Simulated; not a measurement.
# Mg2NiH4: lattice vibrations and screening, part 2 of 4

The task, for Mg2NiH4: find the equilibrium cell, tighten the relaxation for response calculations and compute the phonons at Γ and, if it has a gap, its response to an electric field.

DFT PBE, scalar-relativistic, plane waves, PAW. Earlier steps stand in the parts before.

## Step 3: The relaxation

input.yaml reads:

```yaml
crystal:
  lattice:
    - [7.1119271102, -3.17159551, 0.0]
    - [7.1119271102, 3.17159551, 0.0]
    - [-2.5427199775, 0.0, 5.8946578942]
  atoms:
    - { symbol: Mg, position: [0.77605724, 0.7520194, 0.08044942] }
    - { symbol: Mg, position: [0.2479806, 0.22394276, 0.41955058] }
    - { symbol: Mg, position: [0.22394276, 0.2479806, 0.91955058] }
    - { symbol: Mg, position: [0.7520194, 0.77605724, 0.58044942] }
    - { symbol: Mg, position: [0.97694389, 0.02305611, 0.25] }
    - { symbol: Mg, position: [0.02305611, 0.97694389, 0.75] }
    - { symbol: Mg, position: [0.47442948, 0.52557052, 0.25] }
    - { symbol: Mg, position: [0.52557052, 0.47442948, 0.75] }
    - { symbol: Ni, position: [0.88968833, 0.3501016, 0.08192445] }
    - { symbol: Ni, position: [0.6498984, 0.11031167, 0.41807555] }
    - { symbol: Ni, position: [0.11031167, 0.6498984, 0.91807555] }
    - { symbol: Ni, position: [0.3501016, 0.88968833, 0.58192445] }
    - { symbol: H, position: [0.90059622, 0.5152957, 0.30320256] }
    - { symbol: H, position: [0.4847043, 0.09940378, 0.19679744] }
    - { symbol: H, position: [0.09940378, 0.4847043, 0.69679744] }
    - { symbol: H, position: [0.5152957, 0.90059622, 0.80320256] }
    - { symbol: H, position: [0.82320036, 0.45425282, 0.87777267] }
    - { symbol: H, position: [0.54574718, 0.17679964, 0.62222733] }
    - { symbol: H, position: [0.17679964, 0.54574718, 0.12222733] }
    - { symbol: H, position: [0.45425282, 0.82320036, 0.37777267] }
    - { symbol: H, position: [0.72021066, 0.30034348, 0.05250394] }
    - { symbol: H, position: [0.69965652, 0.27978934, 0.44749606] }
    - { symbol: H, position: [0.27978934, 0.69965652, 0.94749606] }
    - { symbol: H, position: [0.30034348, 0.72021066, 0.55250394] }
    - { symbol: H, position: [0.13505219, 0.11327732, 0.07756646] }
    - { symbol: H, position: [0.88672268, 0.86494781, 0.42243354] }
    - { symbol: H, position: [0.86494781, 0.88672268, 0.92243354] }
    - { symbol: H, position: [0.11327732, 0.13505219, 0.57756646] }
basis:
  ecutwfc: 420
kpoints:
  mp_grid: { grid: [6, 6, 6] }
hamiltonian:
  xc: pbe
scf:
  occupations: { method: gaussian, width: 0.02 }
output:
  forces: true
  stress: true
  eigenvalues: true
  write_density: true
  write_potential: true
  elf: true
  volumetric_format: npy
relax:
  adjacent_minimum: "off"
  f_tol: 0.005
  max_steps: 80
  cell: { stress_tol: 0.05 }
```

Launch:

```
$ dft run input.yaml --threads 8 --pin off --max-ram 22528MiB --backend cpu --events-out ev --progress --plain --runs-dir out
```

Standard output:

```text
Warning: RAYON_NUM_THREADS=8 ignored (pool sized by the plan → 8); use --threads N
Engine: dft, aarch64-unknown-linux-gnu
Pseudopotentials: kind: paw
Pseudopotential: Mg, paw, valence charge 10, recommended cutoff 420 eV (normal), Mg.paw
Pseudopotential: Ni, paw, valence charge 18, recommended cutoff 420 eV (normal), Ni.paw
Pseudopotential: H, paw, valence charge 1, recommended cutoff 420 eV (normal), H.paw
Functional definition: PBE
  parameter kappa = 0.804
  parameter beta = 0.06672455060314922
  exchange = pbe_x(kappa = kappa, mu = beta*pi^2/3)
  correlation = pbe_c(beta = beta)
Crystal: 28 atoms, lattice volume = 265.922 Å³
Basis set: ecut = 420 eV, 5193 PW (Γ), exchange–correlation on 108×108×90 points (8 copies of the dense FFT grid, shifted against one another)
Bands: 112, of which v1, the nominal top of the filled ones, is band 84 counted from 1 (83 counted from 0)
Symmetry: 4 space group operations
Space group: C2/c (ITA 15), of the structure as read, at distance tolerance 6.4e-5 Å
k-points: 68 of 216
Non-local potential: Mg, projectors of the file, l = 0: 3, l = 1: 2, l = 2: 1
Non-local potential: Ni, projectors of the file, l = 0: 3, l = 1: 2, l = 2: 3, l = 3: 1
Non-local potential: H, projectors of the file, l = 0: 2, l = 1: 1
PAW form: soft (Blöchl's): semilocal exchange-correlation on the pseudo side does not see the compensation charge
PAW one-centre angular grid: Mg, 110 points (default); XC on 64 Gauss nodes
PAW one-centre angular grid: Ni, 590 points (default); XC on 64 Gauss nodes
PAW one-centre angular grid: H, 110 points (default); XC on 64 Gauss nodes
Initial density: superposition of atomic densities (neutral atoms: chi_scale 0, normalization atom), corrected by the library's trained network
Initial wavefunctions: pseudopotential atomic-orbital guess
Functional: x = pbe(κ = 0.804, μ = 0.2195149727645171), c = pbe(β = 0.06672455060314922)
SCF iter   1: F=—  HF=-39010.109025 eV  |F-HF|=—  |Δ(HF+E_count)|=         —  Δρ=5.91e-3  dr2=9.39e-2  ethr=1.77e-3  ⟨swp⟩=6.0  Hψ=29423  notcnv=0  defer=481
preconditioner: auto → Resta (q_TF=auto, 2.527 Å⁻¹)  ε∞=5.7  [insulator: Δε(μ)=1.628 eV  Ē_g=8.926 eV  σ=0.020 eV  W_gap=1.00  n_scr=68 (ndim 8)  ℏωp=19.3 eV  f_vac=0.021  D(μ)=0.00/eV (n_scr^D=0)  ε∞_Penn≈5.7]
SCF iter   2: F=—  HF=-39010.128911 eV  |F-HF|=—  |Δ(HF+E_count)|=   1.99e-2  Δρ=1.19e-2  dr2=2.45e-1  ethr=5.59e-5  ⟨swp⟩=2.2  Hψ=11122  notcnv=0  defer=1497
SCF iter   3: F=—  HF=-39010.103354 eV  |F-HF|=—  |Δ(HF+E_count)|=   2.56e-2  Δρ=2.08e-3  dr2=1.48e-2  ethr=5.59e-5  ⟨swp⟩=2.2  Hψ=8542  notcnv=0  defer=1497
SCF iter   4: F=—  HF=-39010.103313 eV  |F-HF|=—  |Δ(HF+E_count)|=   4.12e-5  Δρ=6.80e-4  dr2=1.34e-3  ethr=8.83e-6  ⟨swp⟩=2.0  Hψ=8974  notcnv=0  defer=1497
SCF iter   5: F=—  HF=-39010.103630 eV  |F-HF|=—  |Δ(HF+E_count)|=   3.16e-4  Δρ=1.72e-4  dr2=9.93e-5  ethr=7.96e-7  ⟨swp⟩=2.0  Hψ=8631  notcnv=0  defer=1497
SCF iter   6: F=—  HF=-39010.103575 eV  |F-HF|=—  |Δ(HF+E_count)|=   5.47e-5  Δρ=1.52e-4  dr2=4.80e-5  ethr=5.91e-8  ⟨swp⟩=2.0  Hψ=10253  notcnv=0  defer=1497
SCF iter   7: F=—  HF=-39010.103580 eV  |F-HF|=—  |Δ(HF+E_count)|=   5.09e-6  Δρ=2.98e-5  dr2=1.77e-6  ethr=2.85e-8  ⟨swp⟩=2.0  Hψ=8571  notcnv=0  defer=1497
SCF iter   8: F=—  HF=-39010.103581 eV  |F-HF|=—  |Δ(HF+E_count)|=   5.07e-7  Δρ=1.74e-5  dr2=5.78e-7  ethr=1.05e-9  ⟨swp⟩=2.0  Hψ=8709  notcnv=0  defer=1497
SCF iter   9: F=-39010.103581 eV  HF=-39010.103581 eV  |F-HF|=2.01e-9  |Δ(HF+E_count)|=   1.71e-8  Δρ=2.60e-6  dr2=1.21e-8  ethr=5.95e-11  ⟨swp⟩=13.7  Hψ=60951  notcnv=0
SCF 1 converged in 9 iterations: F = -39010.103581 eV  dr2 = 1.21e-8
relax step   1: F+E_penalty+E_count = -39010.10358058 eV  Δ(F+E_penalty+E_count) = +0.000e0 eV  max|allowed force component| = 2.153e-1 eV/Å  Δτ_max = 0.0000 Å  P = +2.475 GPa  Ω = 265.922 Å³  (9 SCF iters, dr2 threshold 1.00e-7 eV, accepted)
[... from here on, the SCF cycles and remarks between the steps are left out ...]
relax step   2: F+E_penalty+E_count = -39010.15352522 eV  Δ(F+E_penalty+E_count) = -4.994e-2 eV  max|allowed force component| = 1.106e-1 eV/Å  Δτ_max = 0.0113 Å  P = +0.381 GPa  Ω = 273.212 Å³  energy of the carried Pulay correction = -5.990e-3 eV  (7 SCF iters, dr2 threshold 2.80e-6 eV, accepted)
relax step   3: F+E_penalty+E_count = -39010.16319275 eV  Δ(F+E_penalty+E_count) = -9.668e-3 eV  max|allowed force component| = 1.162e-2 eV/Å  Δτ_max = 0.0156 Å  P = -0.010 GPa  Ω = 273.106 Å³  energy of the carried Pulay correction = -5.904e-3 eV  (6 SCF iters, dr2 threshold 7.64e-7 eV, accepted)
relax step   4: F+E_penalty+E_count = -39010.16339671 eV  Δ(F+E_penalty+E_count) = -2.040e-4 eV  max|allowed force component| = 6.874e-3 eV/Å  Δτ_max = 0.0044 Å  P = -0.008 GPa  Ω = 273.112 Å³  energy of the carried Pulay correction = -5.909e-3 eV  (7 SCF iters, dr2 threshold 8.44e-9 eV, accepted)
relax step   5: F+E_penalty+E_count = -39010.16334078 eV  Δ(F+E_penalty+E_count) = +5.593e-5 eV  max|allowed force component| = 5.086e-3 eV/Å  Δτ_max = 0.0122 Å  P = +0.002 GPa  Ω = 273.351 Å³  energy of the carried Pulay correction = -6.103e-3 eV  (8 SCF iters, dr2 threshold 2.95e-9 eV, accepted)
relax step   6: F+E_penalty+E_count = -39010.16352494 eV  Δ(F+E_penalty+E_count) = -1.842e-4 eV  max|allowed force component| = 1.749e-3 eV/Å  Δτ_max = 0.0046 Å  P = +0.001 GPa  Ω = 273.263 Å³  energy of the carried Pulay correction = -6.032e-3 eV  (7 SCF iters, dr2 threshold 1.62e-9 eV, accepted)
relax step   7: F+E_penalty+E_count = -39010.16986122 eV  Δ(F+E_penalty+E_count) = -6.336e-3 eV  max|allowed force component| = 1.718e-3 eV/Å  Δτ_max = 0.0000 Å  P = +0.018 GPa  Ω = 273.263 Å³  stress off target by 2.79e-2 GPa  SCF on the basis re-selected at this cell (its energy is not comparable with the rows above)  (8 SCF iters)
basis re-selected at this cell: Δ(F+E_penalty+E_count) = -6.336e-3 eV, ΔP = +0.017 GPa vs the last step (what re-selecting the basis moved, of the pressure what is left beyond the Pulay correction that the steps carried, after the strain that the cell walked since its last selection, with what the two solves' SCF thresholds leave and, on support functions, any second-order correction that the steps lacked; it is no measure of the basis error at this ecutwfc). This SCF's stress stands 2.79e-2 GPa from its target on what of the cell is left free (relax.cell.stress_tol is 5.00e-2 GPa) and its largest allowed force component is 1.72e-3 eV/Å (relax.f_tol is 5.00e-3 eV/Å): within both
SCF converged after 8 iterations
Free energy (F): -39010.169861 eV
Harris-Foulkes:  -39010.169861 eV  (|F-HF|=1.38e-10)
Internal energy: -39010.169861 eV  (E = F + TS)
E sigma→0 (E₀):  -39010.169861 eV
Fermi energy:    7.245127 eV
--- Per-component energies (eV) ---
  E_band       = -4718.195358
  E_kinetic    = 1970.082026
  E_local      = -33722.572165  (includes V_loc(G=0)·N_el)
  E_nonlocal   = 3314.642774
  E_hartree    = 13492.442403
  E_xc         = -724.244656
  E_vxc        = -935.231910  (∫ρ·V_xc dr)
  E_paw        = -8862.534471  (= ΣΔE_a)
  E_vpaw       = -2329.986332  (= ΣTr[D̂ρ^β])
  E_aug_tail   = -0.017436  (compensation charges beyond the density's cutoff)
  E_ewald      = -14477.968335
  E_smearing   = -0.000000  (= −TS)
  E_closure    = -0.000000  (closes the sum)
  Σ components = -39010.169861   (vs F -39010.169861, Δ=0.00e0)
--- Forces (eV/Å), atoms counted from 1 ---
  atom   1  Mg    -0.00020588    -0.00111140     0.00109506
  atom   2  Mg     0.00020588    -0.00111140    -0.00109506
  atom   3  Mg     0.00020588     0.00111140    -0.00109506
  atom   4  Mg    -0.00020588     0.00111140     0.00109506
  atom   5  Mg     0.00000000     0.00056193    -0.00000000
  atom   6  Mg    -0.00000000    -0.00056193     0.00000000
  atom   7  Mg     0.00000000     0.00060186    -0.00000000
  atom   8  Mg     0.00000000    -0.00060186     0.00000000
  atom   9  Ni    -0.00081803     0.00171750     0.00128198
  atom  10  Ni     0.00081803     0.00171750    -0.00128198
  atom  11  Ni     0.00081803    -0.00171750    -0.00128198
  atom  12  Ni    -0.00081803    -0.00171750     0.00128198
  atom  13  H     -0.00072765    -0.00006046    -0.00007282
  atom  14  H      0.00072765    -0.00006046     0.00007282
  atom  15  H      0.00072765     0.00006046     0.00007282
  atom  16  H     -0.00072765     0.00006046    -0.00007282
  atom  17  H      0.00017428     0.00002102    -0.00042041
  atom  18  H     -0.00017428     0.00002102     0.00042041
  atom  19  H     -0.00017428    -0.00002102     0.00042041
  atom  20  H      0.00017428    -0.00002102    -0.00042041
  atom  21  H     -0.00042590     0.00012559     0.00008634
  atom  22  H      0.00042590     0.00012559    -0.00008634
  atom  23  H      0.00042590    -0.00012559    -0.00008634
  atom  24  H     -0.00042590    -0.00012559     0.00008634
  atom  25  H      0.00025154    -0.00041959     0.00043983
  atom  26  H     -0.00025154    -0.00041959    -0.00043983
  atom  27  H     -0.00025154     0.00041959    -0.00043983
  atom  28  H      0.00025154     0.00041959     0.00043983
  max |Σ_I F_I| component: 1.08e-19 eV/Å
--- Stress (GPa, compression-positive) ---
        0.014339      -0.000000      -0.002702
       -0.000000       0.027885       0.000000
       -0.002702       0.000000       0.010999
  P = ⅓ Tr σ = 0.0177 GPa (0.177 kbar)
--- Band table (eV; the first three rows and the last of 68) ---
  k-point 0: bands = ["-96.3559", "-96.3559", "-96.3559", "-96.3559", "-69.1030", "-69.1023", "-69.1022", "-69.1016", "-69.0701", "-69.0694", "-68.9608", "-68.9601", "-56.8087", "-56.8087", "-56.8087", "-56.8087", "-56.7631", "-56.7631", "-56.7631", "-56.7631", "-56.7042", "-56.7042", "-56.7042", "-56.7042", "-35.8879", "-35.8848", "-35.8845", "-35.8815", "-35.8640", "-35.8629", "-35.8531", "-35.8530", "-35.8404", "-35.8352", "-35.8311", "-35.8302", "-35.8247", "-35.8246", "-35.8200", "-35.8185", "-35.8171", "-35.8128", "-35.7209", "-35.7199", "-35.7186", "-35.7161", "-35.7118", "-35.7021", "-2.6115", "-0.0922", "0.0105", "0.2398", "0.3907", "0.8159", "0.9310", "1.0595", "1.3148", "1.4299", "1.5035", "2.1029", "2.1750", "2.3553", "2.7055", "2.7424", "4.0311", "4.2670", "4.3707", "4.3741", "4.5760", "4.6108", "4.6124", "4.9551", "4.9613", "4.9686", "5.0650", "5.1360", "5.2166", "5.3096", "5.3674", "5.4145", "5.5483", "6.1832", "6.3716", "6.4691", "8.6410", "8.6470", "9.0352", "9.4274", "9.7593", "9.7868", "10.3693", "10.4250", "10.6933", "10.7922", "11.1817", "11.2509", "11.4806", "11.6646", "11.9777", "12.3594", "12.4255", "12.9352", "13.1003", "13.1103", "14.4573", "14.6919", "14.8823", "14.9080", "14.9334", "15.4686", "15.5615", "15.9515"]
[... 3 lines left out ...]
--- Relaxed structure (6 steps of the walk, 6 accepted, 1 SCFs on fresh bases) ---
  F+E_penalty+E_count = -39010.16986122 eV   max|allowed force component| = 1.718e-3 eV/Å   (the final SCF, on the basis selected at the relaxed cell)
  cell:  # Å, volume = 273.2634 Å³
    - [7.1770135596055535, -3.1985212245774024, 9.417121092777705e-5]
    - [7.1770135596055535, 3.1985212245774024, 9.41712109277651e-5]
    - [-2.56591221576965, -6.140428379159148e-18, 5.95190571029995]
  atoms:
    - { symbol: Mg, position: [0.7770815778658527, 0.7512205664294619, 0.08162534123980507] }
    - { symbol: Mg, position: [0.24877943357053844, 0.22291842213414753, 0.418374658760195] }
    - { symbol: Mg, position: [0.2229184221341476, 0.2487794335705385, 0.9183746587601951] }
    - { symbol: Mg, position: [0.7512205664294619, 0.7770815778658527, 0.5816253412398051] }
    - { symbol: Mg, position: [0.9765874215272596, 0.02341257847274076, 0.25] }
    - { symbol: Mg, position: [0.023412578472740697, 0.9765874215272595, 0.7500000000000001] }
    - { symbol: Mg, position: [0.4745502143373012, 0.5254497856626991, 0.25] }
    - { symbol: Mg, position: [0.525449785662699, 0.47455021433730116, 0.7500000000000001] }
    - { symbol: Ni, position: [0.890057286155394, 0.34992540613563083, 0.0807770544515986] }
    - { symbol: Ni, position: [0.6500745938643692, 0.1099427138446061, 0.41922294554840134] }
    - { symbol: Ni, position: [0.10994271384460624, 0.6500745938643693, 0.9192229455484013] }
    - { symbol: Ni, position: [0.3499254061356309, 0.8900572861553941, 0.5807770544515987] }
    - { symbol: H, position: [0.9042123879117737, 0.5140239534033663, 0.3031473597196398] }
    - { symbol: H, position: [0.48597604659663396, 0.09578761208822642, 0.19685264028036023] }
    - { symbol: H, position: [0.09578761208822646, 0.48597604659663396, 0.6968526402803605] }
    - { symbol: H, position: [0.5140239534033663, 0.9042123879117737, 0.8031473597196398] }
    - { symbol: H, position: [0.8213319143627432, 0.45582642566294485, 0.875969218436401] }
    - { symbol: H, position: [0.5441735743370553, 0.1786680856372568, 0.6240307815635991] }
    - { symbol: H, position: [0.17866808563725692, 0.5441735743370554, 0.12403078156359917] }
    - { symbol: H, position: [0.455826425662945, 0.8213319143627434, 0.3759692184364008] }
    - { symbol: H, position: [0.7200217756711902, 0.3002858089235115, 0.052909515290148104] }
    - { symbol: H, position: [0.6997141910764886, 0.2799782243288098, 0.4470904847098519] }
    - { symbol: H, position: [0.2799782243288099, 0.6997141910764886, 0.947090484709852] }
    - { symbol: H, position: [0.30028580892351153, 0.7200217756711903, 0.5529095152901482] }
    - { symbol: H, position: [0.1364459006098281, 0.11169344532365627, 0.07479227772587273] }
    - { symbol: H, position: [0.8883065546763441, 0.8635540993901721, 0.4252077222741273] }
    - { symbol: H, position: [0.8635540993901721, 0.8883065546763441, 0.9252077222741275] }
    - { symbol: H, position: [0.11169344532365626, 0.1364459006098281, 0.5747922777258728] }
```

It took 2 min on 8 threads of Arm Neoverse V2, shared host; peak memory 2.4 GiB.

Step by step:

```
step  energy from step 1 (eV/cell)  largest force component (eV/Å)  pressure (GPa)  volume (Å³)
   1                        0.0000                          0.2153            2.47       265.92
   2                       -0.0499                          0.1106            0.38       273.21
   3                       -0.0596                          0.0116           -0.01       273.11
   4                       -0.0598                          0.0069           -0.01       273.11
   5                       -0.0598                          0.0051            0.00       273.35
   6                       -0.0599                          0.0017            0.00       273.26
   7                       -0.0663                          0.0017            0.02       273.26
```

Step 1 is the start. Step 7 repeats the geometry before it on a plane-wave basis chosen anew for that cell, so its energy need not be comparable with the rows above.

|  | before | after | change |
| --- | --- | --- | --- |
| a (Å) | 7.787 | 7.857 | +0.9 % |
| b (Å) | 7.787 | 7.857 | +0.9 % |
| c (Å) | 6.420 | 6.481 | +1.0 % |
| γ (°) | 48.07 | 48.04 | -0.1 % |
| volume (Å³/atom) | 9.50 | 9.76 | +2.8 % |
| shortest distance (Å) | 1.531 | 1.552 | +1.4 % |
| space group (0.01 Å) | C2/c | C2/c | same |

Forces and stress were held to the start's 4 operations: a distortion of lower symmetry was not tested.

Density in a lattice plane of the grid's cell (edges 7.86 and 7.86 Å, at 0.075 of the third edge), which holds Mg and Ni and H.

Ten even steps from '0' (0.02 e/Å³) to '9' (49.48 e/Å³):
```
000000000000000000000000
000000000000000000000000
000000000000000000000000
000000000000000001310000
000000000000000000441000
000000000000000000022000
000000000000000000000000
000000000000000000000000
000000000000000000000000
000000000000000000000000
000000000000000000000000
000000000000000000003410
000000000000000000002971
000000000000000000000142
000000000000000000000000
000000000000000000000000
000000000000000000000000
000000000000000000000000
000000000000000000000000
000000000000000000000000
```
Columns run along the first of these edges and rows up along the second, over one cell in 24 and 20 even steps from the bottom left corner. Atoms in the plane (fractional): Mg at (0.78, 0.75), Ni at (0.89, 0.35), H at (0.72, 0.30), H at (0.14, 0.11).

ELF in the same plane.

Values, 12 rows by 12 columns:
```
0.23 0.19 0.11 0.09 0.06 0.02 0.16 0.15 0.04 0.09 0.53 0.58
0.42 0.42 0.38 0.31 0.05 0.01 0.03 0.04 0.29 0.38 0.10 0.51
0.29 0.26 0.33 0.65 0.62 0.07 0.03 0.10 0.09 0.27 0.39 0.18
0.45 0.29 0.22 0.34 0.69 0.38 0.08 0.22 0.30 0.12 0.40 0.08
0.33 0.81 0.65 0.33 0.34 0.24 0.14 0.26 0.40 0.40 0.18 0.05
0.23 0.55 0.97 0.84 0.45 0.09 0.10 0.42 0.34 0.22 0.21 0.36
0.37 0.21 0.39 0.83 0.65 0.22 0.07 0.68 0.76 0.19 0.41 0.27
0.23 0.41 0.06 0.05 0.24 0.22 0.08 0.49 0.99 0.78 0.33 0.61
0.23 0.35 0.30 0.04 0.06 0.15 0.09 0.08 0.77 0.99 0.45 0.28
0.26 0.88 0.88 0.19 0.17 0.59 0.35 0.09 0.07 0.44 0.67 0.33
0.34 0.86 1.00 0.78 0.15 0.73 0.78 0.31 0.09 0.09 0.09 0.14
0.08 0.24 0.77 0.88 0.13 0.21 0.66 0.49 0.17 0.20 0.37 0.09
```
Columns run along the first of these edges and rows up along the second, over one cell in 12 and 12 even steps from the bottom left corner. Atoms in the plane (fractional): Mg at (0.78, 0.75), Ni at (0.89, 0.35), H at (0.72, 0.30), H at (0.14, 0.11).

Both are smooth fields of the valence electrons: close to the nuclei they are not physical.

Outside the cores ELF peaks at 1.00 at H; 0.47 on the Ni–Mg line, 1.4 Å from Ni; 0.46 between the atoms, 1.5 Å from Ni.

(Continued in part 3 of 4.)
